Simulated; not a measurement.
# BeBr+ (triplet): CAM-B3LYP, wB97M-V over a scan of the distance Br1–Be2, cc-pVDZ

How well do these functionals follow the top wave-function level for BeBr+ (triplet) over a scan of the distance Br1–Be2?

Computed with an electronic-structure code, Gaussian basis. Level: cc-pVDZ, all electrons in the functionals.

Plan: CAM-B3LYP, wB97M-V, at 1.854 Å; 2.086 Å; 2.283 Å; 2.471 Å; 2.804 Å; 3.160 Å; 3.625 Å; 4.232 Å; 4.964 Å; 6.151 Å; 7.744 Å.

39 further runs of the same task are left out: 22 for a known fault of the program, 13 that didn't finish, 4 set aside as unsound or not needed.

## (1) The system

The geometry derives from a PBE0/def2-TZVP stationary point (not a proven minimum). One bond is set to the value named and the two fragments are kept rigid. No spin-orbit coupling is included. The filled d shell of Br may be among the frozen orbitals whatever the setting's name suggests; the logs give the count.

2 atoms, charge 1, spin multiplicity 3.

Atoms are counted from 1 here; the program's logs count them from 0.

Bond lengths: Br1–Be2 2.283 Å.

No dispersion term is added; wB97M-V holds VV10 nonlocal correlation.

The geometry shown and the zero of energy belong to the point 2.283 Å. The yardstick, UCCSDT(Q), and other wave-function levels (R restricted, U unrestricted, valence and pair active spaces) come from earlier runs.

## (2) CAM-B3LYP, 1.854 Å

in.yaml reads:

```yaml
crystal:
  periodic: [false, false, false]
  atoms:
    - {symbol: Br, position_ang: [0.000000, 0.000000, 0.000000]}
    - {symbol: Be, position_ang: [0.000000, 0.000000, 1.854000]}
basis:
  gaussian: {orbitals: cc-pVDZ}
total_charge: 1
magnetization: {spin_polarized: true, initial_magnetization: 2}
hamiltonian: {xc: {name: CAM-B3LYP}}
```

Command:

```sh
> dft run in.yaml --threads 1 --pin off --events-out ev --progress --plain --max-ram 2393MiB
```

Standard output:

```text
Functional definition: CAM-B3LYP
  name "CAM-B3LYP"
  cite "Yanai, Tew & Handy, Chem. Phys. Lett. 393, 51 (2004) doi:10.1016/j.cplett.2004.06.011"
  cite "Iikura, Tsuneda, Yanai & Hirao, J. Chem. Phys. 115, 3540 (2001) doi:10.1063/1.1383587"
  cite "Becke, Phys. Rev. A 38, 3098 (1988) doi:10.1103/PhysRevA.38.3098"
  cite "Lee, Yang & Parr, Phys. Rev. B 37, 785 (1988) doi:10.1103/PhysRevB.37.785"
  cite "Vosko, Wilk & Nusair, Can. J. Phys. 58, 1200 (1980) doi:10.1139/p80-159"
  parameter alpha = 0.19
  parameter beta = 0.46
  parameter omega = 0.33/bohr
  parameter ac = 0.81
  # Exact exchange under (alpha + beta erf(omega r))/r, Becke's under what is left of 1/r.
  exchange = (1 - alpha - beta)*b88_x + beta*b88_x_sr(omega) + alpha*exact_x + beta*exact_x_lr(omega)
  correlation = (1 - ac)*vwn5_c + ac*lyp_c
445 factors; integrals over basis functions are off by at most 9.1e-4 eV
121 factors; integrals over basis functions are off by at most 5.8e-5 eV
mean field evaluation 1: about -70437.0276 eV, gradient 1.0e1 eV
mean field evaluation 2: about -70437.6611 eV, gradient 5.6e0 eV
mean field evaluation 4: about -70437.8072 eV, gradient 7.1e-1 eV
mean field evaluation 8: about -70437.8658 eV, gradient 6.9e-2 eV
mean field evaluation 16: about -70437.8658 eV, gradient 4.4e-5 eV
mean field -70437.86583885 eV, -2588.5438250775 hartree, gradient 4.4e-5 eV, S^2 2.001739; 0 other end points of the search recorded, 0 dependent functions left out
reference -70437.86592543 eV, -2588.5438282591 hartree; 20, 18 occupied and 21, 23 virtual orbitals, 445 factors
Total energy: -70437.86592543 eV, -2588.5438282591 hartree
```

Wall time 3.4 s (1 thread of AMD EPYC, shared host).

From the report: ⟨S²⟩ of the determinant 2.002 (pure triplet: 2.00).

## (3) CAM-B3LYP, 2.086 Å

in.yaml: that of step 2 with these lines changed.

```diff
@@ -4,3 +4,3 @@
     - {symbol: Br, position_ang: [0.000000, 0.000000, 0.000000]}
-    - {symbol: Be, position_ang: [0.000000, 0.000000, 1.854000]}
+    - {symbol: Be, position_ang: [0.000000, 0.000000, 2.086000]}
 basis:
```

The command is unchanged.

Standard output, shortened:

```text
Functional definition: CAM-B3LYP
  name "CAM-B3LYP"
  cite "Yanai, Tew & Handy, Chem. Phys. Lett. 393, 51 (2004) doi:10.1016/j.cplett.2004.06.011"
  cite "Iikura, Tsuneda, Yanai & Hirao, J. Chem. Phys. 115, 3540 (2001) doi:10.1063/1.1383587"
  cite "Becke, Phys. Rev. A 38, 3098 (1988) doi:10.1103/PhysRevA.38.3098"
  cite "Lee, Yang & Parr, Phys. Rev. B 37, 785 (1988) doi:10.1103/PhysRevB.37.785"
  cite "Vosko, Wilk & Nusair, Can. J. Phys. 58, 1200 (1980) doi:10.1139/p80-159"
[...]
  # Exact exchange under (alpha + beta erf(omega r))/r, Becke's under what is left of 1/r.
[...]
445 factors; integrals over basis functions are off by at most 7.4e-4 eV
121 factors; integrals over basis functions are off by at most 5.9e-5 eV
[...]
mean field -70438.53919597 eV, -2588.5685704954 hartree, gradient 1.4e-5 eV, S^2 2.002134; 0 other end points of the search recorded, 0 dependent functions left out
reference -70438.53928432 eV, -2588.5685737419 hartree; 20, 18 occupied and 21, 23 virtual orbitals, 445 factors
Total energy: -70438.53928432 eV, -2588.5685737419 hartree
```

Run time: 3.1 s. Hardware: 1 thread of AMD EPYC, shared host.

From the report: ⟨S²⟩ of the determinant 2.002 (pure triplet: 2.00).

## (4) CAM-B3LYP, 2.283 Å

in.yaml: that of step 3 with these lines changed.

```diff
@@ -4,3 +4,3 @@
     - {symbol: Br, position_ang: [0.000000, 0.000000, 0.000000]}
-    - {symbol: Be, position_ang: [0.000000, 0.000000, 2.086000]}
+    - {symbol: Be, position_ang: [0.000000, 0.000000, 2.283200]}
 basis:
```

Launched as before.

Standard output, shortened:

```text
Functional definition: CAM-B3LYP
  name "CAM-B3LYP"
  cite "Yanai, Tew & Handy, Chem. Phys. Lett. 393, 51 (2004) doi:10.1016/j.cplett.2004.06.011"
  cite "Iikura, Tsuneda, Yanai & Hirao, J. Chem. Phys. 115, 3540 (2001) doi:10.1063/1.1383587"
  cite "Becke, Phys. Rev. A 38, 3098 (1988) doi:10.1103/PhysRevA.38.3098"
  cite "Lee, Yang & Parr, Phys. Rev. B 37, 785 (1988) doi:10.1103/PhysRevB.37.785"
  cite "Vosko, Wilk & Nusair, Can. J. Phys. 58, 1200 (1980) doi:10.1139/p80-159"
[...]
  # Exact exchange under (alpha + beta erf(omega r))/r, Becke's under what is left of 1/r.
[...]
445 factors; integrals over basis functions are off by at most 8.4e-4 eV
121 factors; integrals over basis functions are off by at most 6.0e-5 eV
[...]
mean field -70438.63690866 eV, -2588.5721613703 hartree, gradient 2.7e-5 eV, S^2 2.002713; 1 other end points of the search recorded, 0 dependent functions left out
reference -70438.63699866 eV, -2588.5721646777 hartree; 20, 18 occupied and 21, 23 virtual orbitals, 445 factors
Total energy: -70438.63699866 eV, -2588.5721646777 hartree
```

Wall time 3.3 s (1 thread of AMD EPYC, shared host).

From the report: ⟨S²⟩ of the determinant 2.003 (pure triplet: 2.00).

## (5) CAM-B3LYP, 2.471 Å

in.yaml: that of step 4 with these lines changed.

```diff
@@ -4,3 +4,3 @@
     - {symbol: Br, position_ang: [0.000000, 0.000000, 0.000000]}
-    - {symbol: Be, position_ang: [0.000000, 0.000000, 2.283200]}
+    - {symbol: Be, position_ang: [0.000000, 0.000000, 2.471000]}
 basis:
```

Same command.

Standard output, shortened:

```text
Functional definition: CAM-B3LYP
  name "CAM-B3LYP"
  cite "Yanai, Tew & Handy, Chem. Phys. Lett. 393, 51 (2004) doi:10.1016/j.cplett.2004.06.011"
  cite "Iikura, Tsuneda, Yanai & Hirao, J. Chem. Phys. 115, 3540 (2001) doi:10.1063/1.1383587"
  cite "Becke, Phys. Rev. A 38, 3098 (1988) doi:10.1103/PhysRevA.38.3098"
  cite "Lee, Yang & Parr, Phys. Rev. B 37, 785 (1988) doi:10.1103/PhysRevB.37.785"
  cite "Vosko, Wilk & Nusair, Can. J. Phys. 58, 1200 (1980) doi:10.1139/p80-159"
[...]
  # Exact exchange under (alpha + beta erf(omega r))/r, Becke's under what is left of 1/r.
[...]
445 factors; integrals over basis functions are off by at most 1.1e-3 eV
121 factors; integrals over basis functions are off by at most 6.1e-5 eV
[...]
mean field -70438.56345685 eV, -2588.5694620661 hartree, gradient 3.9e-5 eV, S^2 2.003398; 1 other end points of the search recorded, 0 dependent functions left out
reference -70438.56354895 eV, -2588.5694654507 hartree; 20, 18 occupied and 21, 23 virtual orbitals, 445 factors
Total energy: -70438.56354895 eV, -2588.5694654507 hartree
```

Run time: 3.4 s. Hardware: 1 thread of AMD EPYC, shared host.

From the report: ⟨S²⟩ of the determinant 2.003 (pure triplet: 2.00).

From 2.283 Å: +7.1 kJ/mol.

## (6) CAM-B3LYP, 2.804 Å

in.yaml: that of step 5 with these lines changed.

```diff
@@ -4,3 +4,3 @@
     - {symbol: Br, position_ang: [0.000000, 0.000000, 0.000000]}
-    - {symbol: Be, position_ang: [0.000000, 0.000000, 2.471000]}
+    - {symbol: Be, position_ang: [0.000000, 0.000000, 2.804000]}
 basis:
```

Launched as before.

Standard output, shortened:

```text
Functional definition: CAM-B3LYP
  name "CAM-B3LYP"
  cite "Yanai, Tew & Handy, Chem. Phys. Lett. 393, 51 (2004) doi:10.1016/j.cplett.2004.06.011"
  cite "Iikura, Tsuneda, Yanai & Hirao, J. Chem. Phys. 115, 3540 (2001) doi:10.1063/1.1383587"
  cite "Becke, Phys. Rev. A 38, 3098 (1988) doi:10.1103/PhysRevA.38.3098"
  cite "Lee, Yang & Parr, Phys. Rev. B 37, 785 (1988) doi:10.1103/PhysRevB.37.785"
  cite "Vosko, Wilk & Nusair, Can. J. Phys. 58, 1200 (1980) doi:10.1139/p80-159"
[...]
  # Exact exchange under (alpha + beta erf(omega r))/r, Becke's under what is left of 1/r.
[...]
445 factors; integrals over basis functions are off by at most 8.4e-4 eV
121 factors; integrals over basis functions are off by at most 6.1e-5 eV
[...]
mean field -70438.30295171 eV, -2588.5598886789 hartree, gradient 5.9e-5 eV, S^2 2.004455; 1 other end points of the search recorded, 0 dependent functions left out
reference -70438.30304733 eV, -2588.5598921927 hartree; 20, 18 occupied and 21, 23 virtual orbitals, 445 factors
Total energy: -70438.30304733 eV, -2588.5598921927 hartree
```

Run time: 4 s. Hardware: 1 thread of AMD EPYC, shared host.

From the report: ⟨S²⟩ of the determinant 2.004 (pure triplet: 2.00).

From 2.283 Å: +32.2 kJ/mol.

## (7) CAM-B3LYP, 3.160 Å

in.yaml: that of step 6 with these lines changed.

```diff
@@ -4,3 +4,3 @@
     - {symbol: Br, position_ang: [0.000000, 0.000000, 0.000000]}
-    - {symbol: Be, position_ang: [0.000000, 0.000000, 2.804000]}
+    - {symbol: Be, position_ang: [0.000000, 0.000000, 3.160000]}
 basis:
```

Same command.

Standard output, shortened:

```text
Functional definition: CAM-B3LYP
  name "CAM-B3LYP"
  cite "Yanai, Tew & Handy, Chem. Phys. Lett. 393, 51 (2004) doi:10.1016/j.cplett.2004.06.011"
  cite "Iikura, Tsuneda, Yanai & Hirao, J. Chem. Phys. 115, 3540 (2001) doi:10.1063/1.1383587"
  cite "Becke, Phys. Rev. A 38, 3098 (1988) doi:10.1103/PhysRevA.38.3098"
  cite "Lee, Yang & Parr, Phys. Rev. B 37, 785 (1988) doi:10.1103/PhysRevB.37.785"
  cite "Vosko, Wilk & Nusair, Can. J. Phys. 58, 1200 (1980) doi:10.1139/p80-159"
[...]
  # Exact exchange under (alpha + beta erf(omega r))/r, Becke's under what is left of 1/r.
[...]
445 factors; integrals over basis functions are off by at most 6.5e-4 eV
121 factors; integrals over basis functions are off by at most 6.1e-5 eV
[...]
mean field -70438.01396142 eV, -2588.5492684814 hartree, gradient 4.3e-5 eV, S^2 2.004788; 1 other end points of the search recorded, 0 dependent functions left out
reference -70438.01405884 eV, -2588.5492720615 hartree; 20, 18 occupied and 21, 23 virtual orbitals, 445 factors
Total energy: -70438.01405884 eV, -2588.5492720615 hartree
```

It took 4.7 s on 1 thread of AMD EPYC, shared host.

From the report: ⟨S²⟩ of the determinant 2.005 (pure triplet: 2.00).

From 2.283 Å: +60.1 kJ/mol.

## (8) CAM-B3LYP, 3.625 Å

in.yaml: that of step 7 with these lines changed.

```diff
@@ -4,3 +4,3 @@
     - {symbol: Br, position_ang: [0.000000, 0.000000, 0.000000]}
-    - {symbol: Be, position_ang: [0.000000, 0.000000, 3.160000]}
+    - {symbol: Be, position_ang: [0.000000, 0.000000, 3.625000]}
 basis:
```

Same command.

Standard output, shortened:

```text
Functional definition: CAM-B3LYP
  name "CAM-B3LYP"
  cite "Yanai, Tew & Handy, Chem. Phys. Lett. 393, 51 (2004) doi:10.1016/j.cplett.2004.06.011"
  cite "Iikura, Tsuneda, Yanai & Hirao, J. Chem. Phys. 115, 3540 (2001) doi:10.1063/1.1383587"
  cite "Becke, Phys. Rev. A 38, 3098 (1988) doi:10.1103/PhysRevA.38.3098"
  cite "Lee, Yang & Parr, Phys. Rev. B 37, 785 (1988) doi:10.1103/PhysRevB.37.785"
  cite "Vosko, Wilk & Nusair, Can. J. Phys. 58, 1200 (1980) doi:10.1139/p80-159"
[...]
  # Exact exchange under (alpha + beta erf(omega r))/r, Becke's under what is left of 1/r.
[...]
445 factors; integrals over basis functions are off by at most 4.3e-4 eV
121 factors; integrals over basis functions are off by at most 6.2e-5 eV
[...]
mean field -70437.72463567 eV, -2588.5386359561 hartree, gradient 2.3e-5 eV, S^2 2.004196; 1 other end points of the search recorded, 0 dependent functions left out
reference -70437.72473471 eV, -2588.5386395960 hartree; 20, 18 occupied and 21, 23 virtual orbitals, 445 factors
Total energy: -70437.72473471 eV, -2588.5386395960 hartree
```

Run time: 4.6 s. Hardware: 1 thread of AMD EPYC, shared host.

From the report: ⟨S²⟩ of the determinant 2.004 (pure triplet: 2.00).

From 2.283 Å: +88.0 kJ/mol.

## (9) CAM-B3LYP, 4.232 Å

in.yaml: that of step 8 with these lines changed.

```diff
@@ -4,3 +4,3 @@
     - {symbol: Br, position_ang: [0.000000, 0.000000, 0.000000]}
-    - {symbol: Be, position_ang: [0.000000, 0.000000, 3.625000]}
+    - {symbol: Be, position_ang: [0.000000, 0.000000, 4.232000]}
 basis:
```

Launched as before.

Standard output, shortened:

```text
Functional definition: CAM-B3LYP
  name "CAM-B3LYP"
  cite "Yanai, Tew & Handy, Chem. Phys. Lett. 393, 51 (2004) doi:10.1016/j.cplett.2004.06.011"
  cite "Iikura, Tsuneda, Yanai & Hirao, J. Chem. Phys. 115, 3540 (2001) doi:10.1063/1.1383587"
  cite "Becke, Phys. Rev. A 38, 3098 (1988) doi:10.1103/PhysRevA.38.3098"
  cite "Lee, Yang & Parr, Phys. Rev. B 37, 785 (1988) doi:10.1103/PhysRevB.37.785"
  cite "Vosko, Wilk & Nusair, Can. J. Phys. 58, 1200 (1980) doi:10.1139/p80-159"
[...]
  # Exact exchange under (alpha + beta erf(omega r))/r, Becke's under what is left of 1/r.
[...]
445 factors; integrals over basis functions are off by at most 2.3e-4 eV
121 factors; integrals over basis functions are off by at most 6.2e-5 eV
[...]
mean field -70437.49908702 eV, -2588.5303471962 hartree, gradient 5.4e-6 eV, S^2 2.003103; 2 other end points of the search recorded, 0 dependent functions left out
reference -70437.49919012 eV, -2588.5303509853 hartree; 20, 18 occupied and 21, 23 virtual orbitals, 445 factors
Total energy: -70437.49919012 eV, -2588.5303509853 hartree
```

Wall time 5.5 s (1 thread of AMD EPYC, shared host).

From the report: ⟨S²⟩ of the determinant 2.003 (pure triplet: 2.00).

From 2.283 Å: +109.8 kJ/mol.

## (10) CAM-B3LYP, 4.964 Å

in.yaml: that of step 9 with these lines changed.

```diff
@@ -4,3 +4,3 @@
     - {symbol: Br, position_ang: [0.000000, 0.000000, 0.000000]}
-    - {symbol: Be, position_ang: [0.000000, 0.000000, 4.232000]}
+    - {symbol: Be, position_ang: [0.000000, 0.000000, 4.964000]}
 basis:
```

Launched as before.

Standard output, shortened:

```text
Functional definition: CAM-B3LYP
  name "CAM-B3LYP"
  cite "Yanai, Tew & Handy, Chem. Phys. Lett. 393, 51 (2004) doi:10.1016/j.cplett.2004.06.011"
  cite "Iikura, Tsuneda, Yanai & Hirao, J. Chem. Phys. 115, 3540 (2001) doi:10.1063/1.1383587"
  cite "Becke, Phys. Rev. A 38, 3098 (1988) doi:10.1103/PhysRevA.38.3098"
  cite "Lee, Yang & Parr, Phys. Rev. B 37, 785 (1988) doi:10.1103/PhysRevB.37.785"
  cite "Vosko, Wilk & Nusair, Can. J. Phys. 58, 1200 (1980) doi:10.1139/p80-159"
[...]
  # Exact exchange under (alpha + beta erf(omega r))/r, Becke's under what is left of 1/r.
[...]
445 factors; integrals over basis functions are off by at most 3.5e-4 eV
121 factors; integrals over basis functions are off by at most 6.2e-5 eV
[...]
mean field -70437.36965207 eV, -2588.5255905495 hartree, gradient 8.4e-6 eV, S^2 2.002272; 4 other end points of the search recorded, 0 dependent functions left out
reference -70437.36975957 eV, -2588.5255945002 hartree; 20, 18 occupied and 21, 23 virtual orbitals, 445 factors
Total energy: -70437.36975957 eV, -2588.5255945002 hartree
```

Wall time 6.5 s (1 thread of AMD EPYC, shared host).

From the report: ⟨S²⟩ of the determinant 2.002 (pure triplet: 2.00).

From 2.283 Å: +122.3 kJ/mol.

## (11) CAM-B3LYP, 6.151 Å

in.yaml: that of step 10 with these lines changed.

```diff
@@ -4,3 +4,3 @@
     - {symbol: Br, position_ang: [0.000000, 0.000000, 0.000000]}
-    - {symbol: Be, position_ang: [0.000000, 0.000000, 4.964000]}
+    - {symbol: Be, position_ang: [0.000000, 0.000000, 6.151000]}
 basis:
```

Same command.

Standard output, shortened:

```text
Functional definition: CAM-B3LYP
  name "CAM-B3LYP"
  cite "Yanai, Tew & Handy, Chem. Phys. Lett. 393, 51 (2004) doi:10.1016/j.cplett.2004.06.011"
  cite "Iikura, Tsuneda, Yanai & Hirao, J. Chem. Phys. 115, 3540 (2001) doi:10.1063/1.1383587"
  cite "Becke, Phys. Rev. A 38, 3098 (1988) doi:10.1103/PhysRevA.38.3098"
  cite "Lee, Yang & Parr, Phys. Rev. B 37, 785 (1988) doi:10.1103/PhysRevB.37.785"
  cite "Vosko, Wilk & Nusair, Can. J. Phys. 58, 1200 (1980) doi:10.1139/p80-159"
[...]
  # Exact exchange under (alpha + beta erf(omega r))/r, Becke's under what is left of 1/r.
[...]
445 factors; integrals over basis functions are off by at most 1.7e-4 eV
121 factors; integrals over basis functions are off by at most 6.3e-5 eV
[...]
mean field -70437.30210027 eV, -2588.5231080669 hartree, gradient 4.8e-6 eV, S^2 2.001832; 4 other end points of the search recorded, 0 dependent functions left out
reference -70437.30222192 eV, -2588.5231125374 hartree; 20, 18 occupied and 21, 23 virtual orbitals, 445 factors
Total energy: -70437.30222192 eV, -2588.5231125374 hartree
```

It took 9 s on 1 thread of AMD EPYC, shared host.

From the report: ⟨S²⟩ of the determinant 2.002 (pure triplet: 2.00).

From 2.283 Å: +128.8 kJ/mol.

## (12) CAM-B3LYP, 7.744 Å

in.yaml: that of step 11 with these lines changed.

```diff
@@ -4,3 +4,3 @@
     - {symbol: Br, position_ang: [0.000000, 0.000000, 0.000000]}
-    - {symbol: Be, position_ang: [0.000000, 0.000000, 6.151000]}
+    - {symbol: Be, position_ang: [0.000000, 0.000000, 7.744000]}
 basis:
```

The command is unchanged.

Standard output, shortened:

```text
Functional definition: CAM-B3LYP
  name "CAM-B3LYP"
  cite "Yanai, Tew & Handy, Chem. Phys. Lett. 393, 51 (2004) doi:10.1016/j.cplett.2004.06.011"
  cite "Iikura, Tsuneda, Yanai & Hirao, J. Chem. Phys. 115, 3540 (2001) doi:10.1063/1.1383587"
  cite "Becke, Phys. Rev. A 38, 3098 (1988) doi:10.1103/PhysRevA.38.3098"
  cite "Lee, Yang & Parr, Phys. Rev. B 37, 785 (1988) doi:10.1103/PhysRevB.37.785"
  cite "Vosko, Wilk & Nusair, Can. J. Phys. 58, 1200 (1980) doi:10.1139/p80-159"
[...]
  # Exact exchange under (alpha + beta erf(omega r))/r, Becke's under what is left of 1/r.
[...]
445 factors; integrals over basis functions are off by at most 1.7e-4 eV
121 factors; integrals over basis functions are off by at most 6.4e-5 eV
[...]
mean field -70437.28563305 eV, -2588.5225029077 hartree, gradient 2.6e-6 eV, S^2 2.001877; 4 other end points of the search recorded, 0 dependent functions left out
reference -70437.28576314 eV, -2588.5225076884 hartree; 20, 18 occupied and 21, 23 virtual orbitals, 445 factors
Total energy: -70437.28576314 eV, -2588.5225076884 hartree
```

It took 13 s on 1 thread of AMD EPYC, shared host.

From the report: ⟨S²⟩ of the determinant 2.002 (pure triplet: 2.00).

From 2.283 Å: +130.4 kJ/mol.

## (13) wB97M-V, 1.854 Å

in.yaml reads:

```yaml
crystal:
  periodic: [false, false, false]
  atoms:
    - {symbol: Br, position_ang: [0.000000, 0.000000, 0.000000]}
    - {symbol: Be, position_ang: [0.000000, 0.000000, 1.854000]}
basis:
  gaussian: {orbitals: cc-pVDZ}
total_charge: 1
magnetization: {spin_polarized: true, initial_magnetization: 2}
hamiltonian: {xc: {name: wB97M-V}}
output: {forces: true, orbitals: {seedname: orbitals}}
```

Launched as before.

Standard output, shortened:

```text
Functional definition: wB97M-V
  name "wB97M-V"
  cite "Mardirossian & Head-Gordon, J. Chem. Phys. 144, 214110 (2016) doi:10.1063/1.4952647"
  cite "Becke, J. Chem. Phys. 107, 8554 (1997) doi:10.1063/1.475007"
  cite "Vydrov & Van Voorhis, J. Chem. Phys. 133, 244103 (2010) doi:10.1063/1.3521275"
  # Of w^i u^j: cxij and so on, Table III.
[...]
  gx(w, u) = 1 - cx + cx01*u + cx10*w
  gss(w, u) = css00 + css04*u^4 + css10*w + css20*w^2 + css43*w^4*u^3
  gos(w, u) = cos00 + cos10*w + (cos20 + cos21*u)*w^2 + (cos60 + cos61*u)*w^6
[...]
      + integral(e_c_pw_mod_opposite_spin*gos(b97_w_opposite, b97_u_opposite)) + vv10(b, c)
445 factors; integrals over basis functions are off by at most 9.1e-4 eV
108 factors; integrals over basis functions are off by at most 2.5e-5 eV
[...]
mean field -70430.75238323 eV, -2588.2824104052 hartree, gradient 7.1e-6 eV, S^2 2.001537; 0 other end points of the search recorded, 0 dependent functions left out
[...]
reference -70430.75241546 eV, -2588.2824115895 hartree; 20, 18 occupied and 21, 23 virtual orbitals, 445 factors
Total energy: -70430.75241546 eV, -2588.2824115895 hartree
Atom 0 at     0.000000     0.000000     0.000000 Å, force    -0.000000     0.000000    -5.262741 eV/Å
Atom 1 at     0.000000     0.000000     1.854000 Å, force     0.000000    -0.000000     5.262741 eV/Å
Dipole moment:     0.000000    -0.000000     0.353127 e Å
```

It took 12 s on 1 thread of AMD EPYC, shared host.

From the report: ⟨S²⟩ of the determinant 2.002 (pure triplet: 2.00).

[end of part 1 of 2]
